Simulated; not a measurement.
**CdCu2GeSe4: one run, from forces to fields**

The system is CdCu2GeSe4, a crystal from a database, its volume scaled a little. Wanted, at the geometry given: whether it is a metal or has a gap, how the charge is shared and how far the cell is from equilibrium.

Program: an electronic-structure code. Level of theory: DFT, r2SCAN, no spin polarisation, plane waves, PAW. These are calculated values, not measurements.

### Step 1. Geometry

It takes space group I-42m (No. 121, tetragonal). Conventional cell: a = 5.733 Å, b = 5.733 Å, c = 11.024 Å, α = 90.00°, β = 90.00°, γ = 90.00°. Around Ge (site symmetry -42m) lie 4 Se at 2.37 Å. Cu (site symmetry -4) has 4 Se at 2.40 Å as nearest neighbours. Se (site symmetry m) is surrounded by 1 Ge at 2.37 Å and 2 Cu at 2.40 Å and 1 Cd at 2.64 Å. Cd (site symmetry -42m) is surrounded by 4 Se at 2.64 Å.

Symmetry-reduced, conventional setting; the input below types the cell that was run:

```cif
data_structure
_symmetry_space_group_name_H-M 'I-42m'
_symmetry_Int_Tables_number 121
_cell_length_a 5.7327
_cell_length_b 5.7327
_cell_length_c 11.0235
_cell_angle_alpha 90.000
_cell_angle_beta 90.000
_cell_angle_gamma 90.000
_cell_volume 362.28
loop_
_atom_site_label
_atom_site_type_symbol
_atom_site_symmetry_multiplicity
_atom_site_Wyckoff_symbol
_atom_site_fract_x
_atom_site_fract_y
_atom_site_fract_z
_atom_site_occupancy
Ge1 Ge 2 b 0.50000 0.50000 0.00000 1
Cu1 Cu 4 d 0.00000 0.50000 0.75000 1
Se1 Se 8 i 0.77050 0.77050 0.63370 1
Cd1 Cd 2 a 0.00000 0.00000 0.00000 1
```

Its first density is an earlier solution for the same cell, read from a checkpoint.

### Step 2. The run

Contents of input.yaml:

```yaml
crystal:
  lattice:
    - [0.0, 5.732705, 0.0]
    - [5.732705, 0.0, 0.0]
    - [2.866352, 2.866352, -5.511752]
  atoms:
    - { symbol: Ge, position: [0.5, 0.5, 0.0] }
    - { symbol: Cu, position: [0.25, 0.75, 0.5] }
    - { symbol: Cu, position: [0.75, 0.25, 0.5] }
    - { symbol: Se, position: [0.4042, 0.4042, 0.7326] }
    - { symbol: Se, position: [0.5958, 0.1368, 0.2674] }
    - { symbol: Se, position: [0.8632, 0.8632, 0.7326] }
    - { symbol: Se, position: [0.1368, 0.5958, 0.2674] }
    - { symbol: Cd, position: [0.0, 0.0, 0.0] }
  symmetry: { tolerance: 0.0003 }
kpoints:
  mp_grid: { grid: [5, 5, 5], shift: [0, 0, 0] }
  band_path:
    path:
      - [0.0, 0.0, 0.0]
      - [0.5, 0.5, 0.5]
      - [0.5, 0.5, 0.25]
      - [0.0, 0.5, 0.0]
      - [0.0, 0.0, 0.0]
      - [0.0, 0.0, -0.5]
      - [0.0, 0.36477722, -0.31761139]
      - [0.0, 0.63522278, 0.31761139]
      - [0.0, 0.0, 0.0]
      - [0.5, 0.5, 0.5]
      - [0.36477722, 0.63522278, 0.5]
    npoints: 6
magnetization:
  spin_polarized: false
scf:
  occupations: { method: methfessel_paxton, width: 0.0112 }
  lower_state_search: "off"
  max_iter: 200
hamiltonian:
  pseudopotentials: { kind: paw }
  xc: r2scan
basis:
  ecutwfc: 500
  fft_grid_basis: typed
output:
  forces: true
  stress: true
  eigenvalues: true
  bader: true
  populations: true
  elf: true
  write_potential: true
  volumetric_format: npy
  dos:
    e_range: [-12, 8]
    de: 0.05
    projected: { site_lists: { Cd: [Cd], Cu: [Cu], Ge: [Ge], Se: [Se] } }
checkpoint:
  read: saved_state
```

What does the calculation give? Wanted: largest force; pressure; gap; Bader charges.

The runs gave:

```
                                      quantity                                     value
                                 largest force                          0.251 eV/Å on Se
                                      pressure                                   1.5 GPa
formation energy (elements from separate runs)                             -0.41 eV/atom
                           gap (mesh and path)                           0.28 eV, direct
                                 Bader charges  Ge +1.00, Cu +0.42, Se -0.66, Cd +0.81 e
```

In words: The levels show a gap of 0.28 eV, direct at the points sampled; within 0.7 eV of the edges the states project mainly on Cu d (49 %) and Se p (46 %) below and Se p (33 %), Ge s (17 %) and Se s (17 %) above. A semilocal functional usually gives too small a gap. At the density minimum between Ge and Se (2.37 Å) the ELF is 0.66 and the density 0.60 e/Å³, a shared, covalent-like contact. Se feels the largest force, 0.25 eV/Å, so the positions are not relaxed. Set against separate runs on the elements (Ge diamond, Cu fcc, Se trigonal (grey) selenium, Cd hcp), it forms at -0.41 eV per atom, which says nothing yet of rival compounds.

Against the measured gap of CdCu2GeSe4, 1.2 eV (direct; 300 K; “Specific features of band structure and optical anisotropy of Cu2CdGeSe4 quaternary compounds”, 2013, arxiv:1311.6753), the calculated 0.28 eV is off by -76.7 %. The calculation is for zero temperature, without spin-orbit coupling, at a pressure of 1.5 GPa, and reads a Kohn-Sham gap on the points sampled.

**Sources of the measured values.**

“Specific features of band structure and optical anisotropy of Cu2CdGeSe4 quaternary compounds”, 2013, arxiv:1311.6753 reports, for a bulk crystal of CdCu2GeSe4 at 300 K: band gap 1.2 eV (direct).

The run behind this (8 atoms in its input) took 3.9 min of wall time on one thread (processor not recorded). The program was a development build.
